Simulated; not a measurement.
# YMnN2: what a guessed cell relaxes into

The task: take a trial cell of YMnN2 to zero force and stress.

Computed with an electronic-structure code (DFT PBE, scalar-relativistic, plane waves, PAW, unless a step's input says otherwise).

**1. The starting structure**

The structure is orthorhombic, space group Amm2 (No. 38). The conventional cell has a = 4.613 Å, b = 4.496 Å, c = 4.490 Å, α = 90.00°, β = 90.00°, γ = 90.00°. Around Y (site symmetry mm2) lie 5 N at 1.96 to 2.37 Å. Mn (site symmetry mm2) is surrounded by 1 N at 1.53 Å. Around N (site symmetry mm2) lie 1 Mn at 1.53 Å. N (site symmetry mm2) is surrounded by 3 Y at 1.96 to 2.27 Å.

Coordinates:

```xyz
4
Lattice="4.6133 0.0000 0.0000 0.0000 2.2482 2.2451 0.0000 -2.2482 2.2451" Properties=species:S:1:pos:R:3 pbc="T T T"
Y     2.3066    0.0000    2.4190
Mn    0.0000    0.0000    0.3268
N     0.0000    0.0000    1.8591
N     2.3066    0.0000    4.3753
```

The cell is invented: CaCdO2 type (P4/mmm) distorted into a subgroup (Amm2, No. 38). Lengths come from tabulated atomic sizes and are only a guess.

**2. A first look at the guess**

Contents of input.yaml:

```yaml
crystal:
  lattice:
    - [4.61329301, 0.0, 0.0]
    - [0.0, 2.24815361, 2.24505342]
    - [0.0, -2.24815361, 2.24505342]
  atoms:
    - { symbol: "Y", position: [0.5, 0.53874135, 0.53874135] }
    - { symbol: Mn, position: [0.0, 0.07277398, 0.07277398], spin: 4.0 }
    - { symbol: "N", position: [0.0, 0.41404802, 0.41404802] }
    - { symbol: "N", position: [0.5, 0.97443664, 0.97443664] }
basis:
  ecutwfc: 420
kpoints:
  mp_grid: { grid: [4, 6, 6] }
hamiltonian:
  xc: pbe
scf:
  occupations: { method: gaussian, width: 0.1 }
  lower_state_search: "off"
output:
  forces: true
  stress: true
  eigenvalues: true
  populations: true
magnetization:
  spin_polarized: true
```

Started as:

```console
$ dft run input.yaml --threads 1 --pin off --max-ram 2560MiB --backend cpu --events-out ev --progress --plain --runs-dir out
```

Output, cut to the lines that bear on the results:

```text
[...]
SCF converged after 14 iterations
Magnetization: 2.4585 μB (19.2293 up, 16.7707 down)
Absolute magnetization: 2.6583 μB (∫|ρ↑−ρ↓|, with the PAW one-centre terms)
Spin contamination: 0.0721 ħ² per cell (⟨S²⟩ above its minimum at these occupations)
Per-site moments (μB) at R_I (Å): [(0.006173941801278175, 0.8069813407362231), (1.6996880249155215, 0.632097221793854), (-0.020981160286306276, 0.632097221793854), (0.00517154267565487, 0.8069813407362231)]
Free energy (F): -8516.214771 eV
[...]
E sigma→0 (E₀):  -8516.208319 eV
Entropy (-TS):   -0.012904 eV (-3.226 meV/atom)
Fermi energy:    14.469169 eV
[...]
--- Forces (eV/Å), atoms counted from 1 ---
  atom   1  Y     -0.00000000     0.00000000    -4.42553744
  atom   2  Mn    -0.00000000     0.00000000    -8.29195181
  atom   3  N      0.00000000     0.00000000     8.01954924
  atom   4  N      0.00000000     0.00000000     4.69788746
[...]
--- Stress (GPa, compression-positive) ---
       -2.379553      -0.000000       0.000000
       -0.000000      16.708069      -0.000000
        0.000000      -0.000000      87.271780
  P = ⅓ Tr σ = 33.8668 GPa (338.668 kbar)
--- Band table (eV; the first three rows and the last of 78) ---
  k-point 0 ↑: bands = ["-66.6324", "-35.8304", "-35.2716", "-35.1946", "-26.4317", "-6.8508", "-6.5373", "-6.1544", "-1.4715", "0.6072", "8.2938", "8.8601", "9.4080", "10.7288", "12.1113", "12.3624", "12.4694", "13.5489", "14.6049", "15.4620", "16.0456", "16.6070", "16.8087", "19.8106"]
[...]
--- Löwdin populations: 4 sites ---
  site symbol       q [e]    m [muB]
     0      Y     10.4851     0.0390
     1     Mn     14.1377     2.3960
     2      N      5.5379     0.0084
     3      N      5.6930     0.0029
  spilling = 0.004065 (of n_electrons = 36.000000)
```

Run time: 31 s. Hardware: 1 thread of Intel Xeon at 2.50GHz (Skylake/Cascade Lake), shared host; peak memory 0.43 GiB.

By site:

```csv
atom,moment in the atom's sphere (μB),Löwdin electrons
Y1,0.01,10.49
Mn2,1.70,14.14
N3,-0.02,5.54
N4,0.01,5.69
```

From the probe: pressure 33.9 GPa, largest force 8.29 eV/Å, gap on this mesh none (metal). A cheap, loose relaxation comes first.

**3. A loose first relaxation**

input.yaml, as its differences from that of step 2:

```diff
@@ -26 +26,6 @@
   spin_polarized: true
+relax:
+  adjacent_minimum: "off"
+  f_tol: 0.04
+  max_steps: 70
+  cell: { stress_tol: 0.4 }
```

Started as:

```console
$ dft run input.yaml --threads 1 --pin off --max-ram 2560MiB --backend cpu --events-out ev --progress --plain --runs-dir out
```

Output:

```text
Warning: RAYON_NUM_THREADS=1 ignored (pool sized by the plan → 1); use --threads N
Engine: dft, x86_64-unknown-linux-gnu
Pseudopotentials: kind: paw
Pseudopotential: Y, paw, valence charge 11, recommended cutoff 420 eV (normal), Y.paw
Pseudopotential: Mn, paw, valence charge 15, recommended cutoff 420 eV (normal), Mn.paw
Pseudopotential: N, paw, valence charge 5, recommended cutoff 420 eV (normal), N.paw
Functional definition: PBE
  parameter kappa = 0.804
  parameter beta = 0.06672455060314922
  exchange = pbe_x(kappa = kappa, mu = beta*pi^2/3)
  correlation = pbe_c(beta = beta)
Crystal: 4 atoms, lattice volume = 46.569 Å³
Basis set: ecut = 420 eV, 919 PW (Γ), exchange–correlation on 64×48×48 points (8 copies of the dense FFT grid, shifted against one another)
Bands: 24, of which v1, the nominal top of the filled ones, is band 18 counted from 1 (17 counted from 0)
Symmetry: 4 space group operations
Space group: Amm2 (ITA 38), of the structure as read, at distance tolerance 3.6e-5 Å
Magnetic group: BNS 38.187 (UNI 285), of the structure as read, at distance tolerance 3.6e-5 Å
k-points: 39 of 144 (time reversal used)
Non-local potential: Y, projectors of the file, l = 0: 3, l = 1: 2, l = 2: 2, l = 3: 1
Non-local potential: Mn, projectors of the file, l = 0: 3, l = 1: 2, l = 2: 3, l = 3: 1
Non-local potential: N, projectors of the file, l = 0: 2, l = 1: 2, l = 2: 1
PAW form: soft (Blöchl's): semilocal exchange-correlation on the pseudo side does not see the compensation charge
PAW one-centre angular grid: Y, 590 points (default); XC on 64 Gauss nodes
PAW one-centre angular grid: Mn, 590 points (default); XC on 64 Gauss nodes
PAW one-centre angular grid: N, 110 points (default); XC on 64 Gauss nodes
Initial density: superposition of atomic densities (chi_scale 0.1, normalization cell, long waves kept (reshape's long-wave potential 0.00 eV rms))
Starting moments: Σ|m| = 4 μB on 1 of 4 sites
Initial wavefunctions: pseudopotential atomic-orbital guess
Functional: x = pbe(κ = 0.804, μ = 0.2195149727645171), c = pbe(β = 0.06672455060314922)
SCF iter   1: F=—  HF=-8517.214295 eV  |F-HF|=—  |Δ(HF+E_count)|=         —  Δρ=5.77e-2 (↑4.94e-2 ↓5.77e-2)  dr2=4.32e0  dr2_m=3.93e-1  M=3.404 μB ∫|m|=3.526 μB  β_m=0.30  ethr=3.10e-3  ⟨swp⟩=4.6  Hψ=6729  notcnv=0
preconditioner: auto → Kerker (q_TF=auto, 2.614 Å⁻¹)  [metal: Δε(μ)=0.026 eV  Ē_g=12.821 eV  σ=0.100 eV  W_gap=0.14  n_scr=14 (ndim 8)  ℏωp=27.7 eV  f_vac=0.000  D(μ)=2.10/eV (n_scr^D=20)]
spin=Collinear: Kerker preconditioning applied to the charge; magnetization (m = ρ↑ − ρ↓) channel mixes plain (no charge-response kernel on spin).
SCF iter   2: F=—  HF=-8516.594391 eV  |F-HF|=—  |Δ(HF+E_count)|=   6.20e-1  Δρ=4.31e-2 (↑3.83e-2 ↓4.31e-2)  dr2=1.98e0  dr2_m=3.64e-1  M=3.366 μB ∫|m|=3.504 μB  β_m=0.30  ethr=3.10e-3  ⟨swp⟩=2.3  Hψ=3244  notcnv=0  defer=81
SCF iter   3: F=—  HF=-8516.159830 eV  |F-HF|=—  |Δ(HF+E_count)|=   4.35e-1  Δρ=3.51e-2 (↑3.32e-2 ↓3.51e-2)  dr2=4.60e-1  dr2_m=4.17e-1  M=3.288 μB ∫|m|=3.451 μB  β_m=0.30  ethr=3.10e-3  ⟨swp⟩=2.1  Hψ=2962  notcnv=0  defer=81
SCF iter   4: F=—  HF=-8516.099557 eV  |F-HF|=—  |Δ(HF+E_count)|=   6.03e-2  Δρ=2.88e-2 (↑2.88e-2 ↓2.74e-2)  dr2=1.15e-1  dr2_m=3.22e-1  M=3.170 μB ∫|m|=3.347 μB  β_m=0.30  ethr=1.28e-3  ⟨swp⟩=2.1  Hψ=2867  notcnv=0  defer=87
Mixer restart at iter 4: flushing history
spin-set hold released at iteration 4 (the charge has settled, or the pull on large starting moments outlasts its swing): the magnetisation degrees of freedom join the quasi-Newton model from the next iteration; the mixer history was flushed
SCF iter   5: F=—  HF=-8516.129868 eV  |F-HF|=—  |Δ(HF+E_count)|=   3.03e-2  Δρ=2.38e-2 (↑2.37e-2 ↓2.38e-2)  dr2=7.70e-2  dr2_m=2.32e-1  M=3.084 μB ∫|m|=3.268 μB  β_m=0.42  ethr=3.19e-4  ⟨swp⟩=1.5  Hψ=1984  notcnv=0  defer=87
SCF iter   6: F=—  HF=-8516.196428 eV  |F-HF|=—  |Δ(HF+E_count)|=   6.66e-2  Δρ=1.37e-2 (↑1.37e-2 ↓7.75e-3)  dr2=2.75e-2  dr2_m=4.62e-2  M=2.810 μB ∫|m|=3.003 μB  β_m=0.58  ethr=2.14e-4  ⟨swp⟩=2.0  Hψ=2842  notcnv=0  defer=87
SCF iter   7: F=—  HF=-8516.212283 eV  |F-HF|=—  |Δ(HF+E_count)|=   1.59e-2  Δρ=8.62e-3 (↑2.91e-3 ↓8.62e-3)  dr2=2.77e-2  dr2_m=1.02e-2  M=2.551 μB ∫|m|=2.759 μB  β_m=0.75  ethr=7.64e-5  ⟨swp⟩=2.3  Hψ=3893  notcnv=0  defer=91
SCF iter   8: F=—  HF=-8516.213810 eV  |F-HF|=—  |Δ(HF+E_count)|=   1.53e-3  Δρ=2.60e-3 (↑1.84e-3 ↓2.60e-3)  dr2=2.05e-3  dr2_m=1.35e-3  M=2.498 μB ∫|m|=2.698 μB  β_m=0.88  ethr=7.64e-5  ⟨swp⟩=2.1  Hψ=2446  notcnv=0  defer=91
SCF iter   9: F=—  HF=-8516.215011 eV  |F-HF|=—  |Δ(HF+E_count)|=   1.20e-3  Δρ=9.44e-4 (↑9.44e-4 ↓8.18e-4)  dr2=1.83e-3  dr2_m=5.72e-5  M=2.458 μB ∫|m|=2.656 μB  β_m=0.87  ethr=5.71e-6  ⟨swp⟩=2.0  Hψ=3147  notcnv=0  defer=91
SCF iter  10: F=—  HF=-8516.214789 eV  |F-HF|=—  |Δ(HF+E_count)|=   2.22e-4  Δρ=3.43e-4 (↑2.71e-4 ↓3.43e-4)  dr2=1.53e-4  dr2_m=5.79e-6  M=2.461 μB ∫|m|=2.657 μB  β_m=0.88  ethr=5.08e-6  ⟨swp⟩=1.9  Hψ=2337  notcnv=0  defer=91
SCF iter  11: F=—  HF=-8516.214765 eV  |F-HF|=—  |Δ(HF+E_count)|=   2.36e-5  Δρ=1.13e-4 (↑8.54e-5 ↓1.13e-4)  dr2=3.37e-5  dr2_m=9.30e-7  M=2.459 μB ∫|m|=2.656 μB  β_m=0.94  ethr=4.24e-7  ⟨swp⟩=2.0  Hψ=2527  notcnv=0  defer=91
SCF iter  12: F=—  HF=-8516.214772 eV  |F-HF|=—  |Δ(HF+E_count)|=   6.45e-6  Δρ=3.29e-5 (↑3.18e-5 ↓3.29e-5)  dr2=1.99e-6  dr2_m=8.41e-8  M=2.458 μB ∫|m|=2.656 μB  β_m=0.93  ethr=9.35e-8  ⟨swp⟩=2.3  Hψ=2420  notcnv=0  defer=91
SCF iter  13: F=—  HF=-8516.214772 eV  |F-HF|=—  |Δ(HF+E_count)|=   2.44e-7  Δρ=1.44e-5 (↑1.44e-5 ↓8.19e-6)  dr2=1.90e-7  dr2_m=2.02e-8  M=2.458 μB ∫|m|=2.656 μB  β_m=0.91  ethr=5.54e-9  ⟨swp⟩=2.0  Hψ=2548  notcnv=0  defer=91
iter 14 did not close the SCF: its close was put off until two iterations running show no level that it waits for move by more than its bar (scf_convergence_deferred on its scf_iter line)
SCF iter  14: F=-8516.214771 eV  HF=-8516.214771 eV  |F-HF|=4.15e-9  |Δ(HF+E_count)|=   1.32e-8  Δρ=4.24e-6 (↑4.24e-6 ↓2.56e-6)  dr2=1.61e-8  dr2_m=1.48e-9  M=2.459 μB ∫|m|=2.656 μB  β_m=0.95  ethr=2.78e-10  ⟨swp⟩=7.8  Hψ=8217  notcnv=0
iter 15 did not close the SCF: its close was put off until two iterations running show no level that it waits for move by more than its bar (scf_convergence_deferred on its scf_iter line)
SCF iter  15: F=-8516.214771 eV  HF=-8516.214771 eV  |F-HF|=1.05e-9  |Δ(HF+E_count)|=  4.80e-10  Δρ=2.20e-6 (↑1.13e-6 ↓2.20e-6)  dr2=2.66e-9  dr2_m=7.61e-10  M=2.459 μB ∫|m|=2.656 μB  β_m=0.98  ethr=4.47e-11  ⟨swp⟩=2.0  Hψ=5450  notcnv=0
SCF iter  16: F=-8516.214771 eV  HF=-8516.214771 eV  |F-HF|=2.40e-9  |Δ(HF+E_count)|=  4.60e-10  Δρ=1.37e-6 (↑1.37e-6 ↓1.11e-6)  dr2=2.50e-9  dr2_m=1.74e-11  M=2.459 μB ∫|m|=2.656 μB  ethr=7.38e-12  ⟨swp⟩=2.0  Hψ=4911  notcnv=0
SCF 1 converged in 16 iterations: F = -8516.214771 eV  dr2 = 2.50e-9
relax step   1: F+E_penalty+E_count = -8516.21477150 eV  Δ(F+E_penalty+E_count) = +0.000e0 eV  max|allowed force component| = 8.292e0 eV/Å  Δτ_max = 0.0000 Å  P = +33.867 GPa  Ω = 46.569 Å³  (16 SCF iters, dr2 threshold 1.00e-7 eV, accepted)
[... from here on, the SCF cycles and remarks between the steps are left out ...]
relax step   2: F+E_penalty+E_count = -8517.46243487 eV  Δ(F+E_penalty+E_count) = -1.248e0 eV  max|allowed force component| = 5.520e0 eV/Å  Δτ_max = 0.0580 Å  P = +13.320 GPa  Ω = 49.956 Å³  energy of the carried Pulay correction = -7.866e-3 eV  (12 SCF iters, dr2 threshold 4.00e-7 eV, accepted)
relax step   3: F+E_penalty+E_count = -8518.18423079 eV  Δ(F+E_penalty+E_count) = -7.218e-1 eV  max|allowed force component| = 2.021e0 eV/Å  Δτ_max = 0.1189 Å  P = +3.793 GPa  Ω = 50.317 Å³  energy of the carried Pulay correction = -8.673e-3 eV  (11 SCF iters, dr2 threshold 4.00e-7 eV, accepted)
relax step   4: F+E_penalty+E_count = -8518.35330251 eV  Δ(F+E_penalty+E_count) = -1.691e-1 eV  max|allowed force component| = 1.835e-1 eV/Å  Δτ_max = 0.1037 Å  P = +1.425 GPa  Ω = 50.387 Å³  energy of the carried Pulay correction = -8.827e-3 eV  (8 SCF iters, dr2 threshold 4.00e-7 eV, accepted)
relax step   5: F+E_penalty+E_count = -8518.36822329 eV  Δ(F+E_penalty+E_count) = -1.492e-2 eV  max|allowed force component| = 2.027e-2 eV/Å  Δτ_max = 0.0113 Å  P = -0.662 GPa  Ω = 50.878 Å³  energy of the carried Pulay correction = -9.913e-3 eV  (7 SCF iters, dr2 threshold 4.00e-7 eV, accepted)
relax step   6: F+E_penalty+E_count = -8518.37015347 eV  Δ(F+E_penalty+E_count) = -1.930e-3 eV  max|allowed force component| = 2.829e-2 eV/Å  Δτ_max = 0.0095 Å  P = -0.045 GPa  Ω = 50.646 Å³  energy of the carried Pulay correction = -9.402e-3 eV  (6 SCF iters, dr2 threshold 4.00e-7 eV, accepted)
relax step   7: F+E_penalty+E_count = -8518.39266009 eV  Δ(F+E_penalty+E_count) = -2.251e-2 eV  max|allowed force component| = 2.391e-2 eV/Å  Δτ_max = 0.0000 Å  P = +0.554 GPa  Ω = 50.646 Å³  stress off target by 7.90e-1 GPa  SCF on the basis re-selected at this cell (its energy is not comparable with the rows above)  (7 SCF iters)
relax step   8: F+E_penalty+E_count = -8518.39281723 eV  Δ(F+E_penalty+E_count) = -1.571e-4 eV  max|allowed force component| = 6.944e-3 eV/Å  Δτ_max = 0.0056 Å  P = +0.031 GPa  Ω = 50.847 Å³  energy of the carried Pulay correction = -4.600e-4 eV  (7 SCF iters, dr2 threshold 4.00e-7 eV, accepted)
relax step   9: F+E_penalty+E_count = -8518.39325861 eV  Δ(F+E_penalty+E_count) = -4.414e-4 eV  max|allowed force component| = 6.909e-3 eV/Å  Δτ_max = 0.0000 Å  P = +0.032 GPa  Ω = 50.847 Å³  stress off target by 9.93e-2 GPa  SCF on the basis re-selected at this cell (its energy is not comparable with the rows above)  (4 SCF iters)
basis re-selected at this cell: Δ(F+E_penalty+E_count) = -4.414e-4 eV, ΔP = +0.001 GPa vs the last step (what re-selecting the basis moved, of the pressure what is left beyond the Pulay correction that the steps carried, after the strain that the cell walked since its last selection, with what the two solves' SCF thresholds leave and, on support functions, any second-order correction that the steps lacked; it is no measure of the basis error at this ecutwfc). This SCF's stress stands 9.93e-2 GPa from its target on what of the cell is left free (relax.cell.stress_tol is 4.00e-1 GPa) and its largest allowed force component is 6.91e-3 eV/Å (relax.f_tol is 4.00e-2 eV/Å): within both
SCF converged after 4 iterations
Magnetization: 3.9012 μB (19.9506 up, 16.0494 down)
Absolute magnetization: 4.0955 μB (∫|ρ↑−ρ↓|, with the PAW one-centre terms)
Spin contamination: 0.1104 ħ² per cell (⟨S²⟩ above its minimum at these occupations)
Per-site moments (μB) at R_I (Å): [(0.015821693667557295, 0.9345619043365452), (3.1278645780301435, 0.8000230759356034), (0.04529568036113709, 0.8000230759356034), (0.03786378787415128, 0.9211126808172031)]
Free energy (F): -8518.393259 eV
Harris-Foulkes:  -8518.393259 eV  (|F-HF|=1.56e-9)
Internal energy: -8518.387807 eV  (E = F + TS)
E sigma→0 (E₀):  -8518.390533 eV
Entropy (-TS):   -0.005451 eV (-1.363 meV/atom)
Fermi energy:    12.698328 eV
--- Per-component energies (eV) ---
  E_band       = -301.531588
  E_kinetic    = 866.872070
  E_local      = -2935.859067  (includes V_loc(G=0)·N_el)
  E_nonlocal   = 387.768743
  E_hartree    = 1135.113595
  E_xc         = -407.392205
  E_vxc        = -497.550717  (∫ρ·V_xc dr)
  E_paw        = -4381.906814  (= ΣΔE_a)
  E_vpaw       = -392.989339  (= ΣTr[D̂ρ^β])
  E_aug_tail   = 0.000178  (compensation charges beyond the density's cutoff)
  E_ewald      = -3182.984308
  E_smearing   = -0.005451  (= −TS)
  E_closure    = -0.000000  (closes the sum)
  Σ components = -8518.393259   (vs F -8518.393259, Δ=0.00e0)
--- Forces (eV/Å), atoms counted from 1 ---
  atom   1  Y     -0.00000000     0.00000000     0.00206394
  atom   2  Mn    -0.00000000     0.00000000     0.00690482
  atom   3  N     -0.00000000     0.00000000    -0.00650013
  atom   4  N      0.00000000    -0.00000000    -0.00248380
  max |Σ_I F_I| component: 1.52e-5 eV/Å
--- Stress (GPa, compression-positive) ---
       -0.006365      -0.000000       0.000000
       -0.000000       0.003718      -0.000000
        0.000000      -0.000000       0.099294
  P = ⅓ Tr σ = 0.0322 GPa (0.322 kbar)
--- Band table (eV; the first three rows and the last of 78) ---
  k-point 0 ↑: bands = ["-68.9336", "-37.6973", "-37.6859", "-37.5885", "-28.1898", "-8.4878", "-8.1228", "-8.0930", "-1.9023", "-0.7716", "8.3202", "8.8536", "9.2281", "9.6755", "9.9698", "10.6875", "11.4054", "11.5493", "12.2751", "12.3847", "12.8592", "13.8882", "14.8500", "17.7803"]
  k-point 1 ↑: bands = ["-68.9334", "-37.6990", "-37.6872", "-37.5883", "-28.1757", "-8.4687", "-8.3503", "-8.0806", "-1.6834", "-0.5481", "8.0518", "8.8566", "9.1334", "9.6021", "9.9729", "10.3676", "10.6240", "10.9374", "12.0026", "12.3117", "13.0733", "14.8386", "15.8415", "17.6773"]
  k-point 2 ↑: bands = ["-68.9330", "-37.7040", "-37.6884", "-37.5877", "-28.1473", "-8.7832", "-8.4301", "-8.0289", "-1.2911", "-0.0536", "7.5115", "8.6288", "8.9859", "9.1622", "9.3576", "10.0045", "10.0263", "10.3438", "11.8138", "12.3940", "13.4734", "16.8856", "17.4869", "17.5168"]
  k-point 38 ↓: bands = ["-64.9683", "-33.8686", "-33.7962", "-33.6891", "-28.0614", "-8.6308", "-8.6110", "-8.5382", "-0.6557", "-0.0003", "8.5505", "8.6092", "8.9772", "9.3596", "10.7379", "10.8442", "13.3757", "14.2430", "14.2796", "14.2936", "14.7489", "17.2682", "17.6855", "20.0306"]
--- Relaxed structure (7 steps of the walk, 7 accepted, 2 SCFs on fresh bases) ---
  F+E_penalty+E_count = -8518.39325861 eV   max|allowed force component| = 6.909e-3 eV/Å   (the final SCF, on the basis selected at the relaxed cell)
  cell:  # Å, volume = 50.8468 Å³
    - [4.457629482622014, -2.1732163564843739e-32, 3.882935689798682e-17]
    - [1.8896259203840543e-17, 2.3429331096753945, 2.434275133733181]
    - [1.889625920384056e-17, -2.3429331096753945, 2.434275133733181]
  atoms:
    - { symbol: Y, position: [0.5, 0.5188404760597671, 0.5188404760597671] }
    - { symbol: Mn, position: [-5.805698845141582e-18, 0.036955481220754725, 0.036955481220754725] }
    - { symbol: N, position: [3.447643213842196e-18, 0.43531839718286425, 0.43531839718286425] }
    - { symbol: N, position: [0.5, 1.0088856355366143, 1.0088856355366143] }
--- Löwdin populations: 4 sites ---
  site symbol       q [e]    m [muB]
     0      Y     10.3632     0.0548
     1     Mn     13.8446     3.7050
     2      N      5.8210     0.0769
     3      N      5.8194     0.0429
  spilling = 0.004214 (of n_electrons = 36.000000)
```

Wall time 3.5 min (1 thread of Intel Xeon at 2.50GHz (Skylake/Cascade Lake), shared host); peak memory 0.45 GiB.

The steps of the relaxation:

```csv
step,energy from step 1 (eV/cell),largest force component (eV/Å),pressure (GPa),volume (Å³)
1,0.0000,8.2918,33.87,46.57
2,-1.2477,5.5202,13.32,49.96
3,-1.9695,2.0208,3.79,50.32
4,-2.1385,0.1835,1.42,50.39
5,-2.1535,0.0203,-0.66,50.88
6,-2.1554,0.0283,-0.05,50.65
7,-2.1779,0.0239,0.55,50.65
8,-2.1780,0.0069,0.03,50.85
9,-2.1785,0.0069,0.03,50.85
```

Step 1 is the start. Steps 7, 9 each repeat the geometry before them on a plane-wave basis chosen anew, so the energy can jump there without any move.

Lengths and angles in the start's conventional setting:

|  | before | after | change |
| --- | --- | --- | --- |
| a (Å) | 4.613 | 4.458 | -3.4 % |
| b (Å) | 4.496 | 4.686 | +4.2 % |
| c (Å) | 4.490 | 4.869 | +8.4 % |
| volume (Å³/atom) | 11.64 | 12.71 | +9.2 % |
| shortest distance (Å) | 1.532 | 1.939 | +26.6 % |
| space group (0.01 Å) | Amm2 | Amm2 | same |

Forces and stress were held to the start's 4 operations: a distortion of lower symmetry was not tested.

Site by site:

```csv
atom,moment in the atom's sphere (μB),Löwdin electrons
Y1,0.02,10.36
Mn2,3.13,13.84
N3,0.05,5.82
N4,0.04,5.82
```

The Löwdin counts miss 0.15 of the 36 electrons, which the atomic orbitals do not span, so they are no charges.

(Part 1 of 2 ends here.)
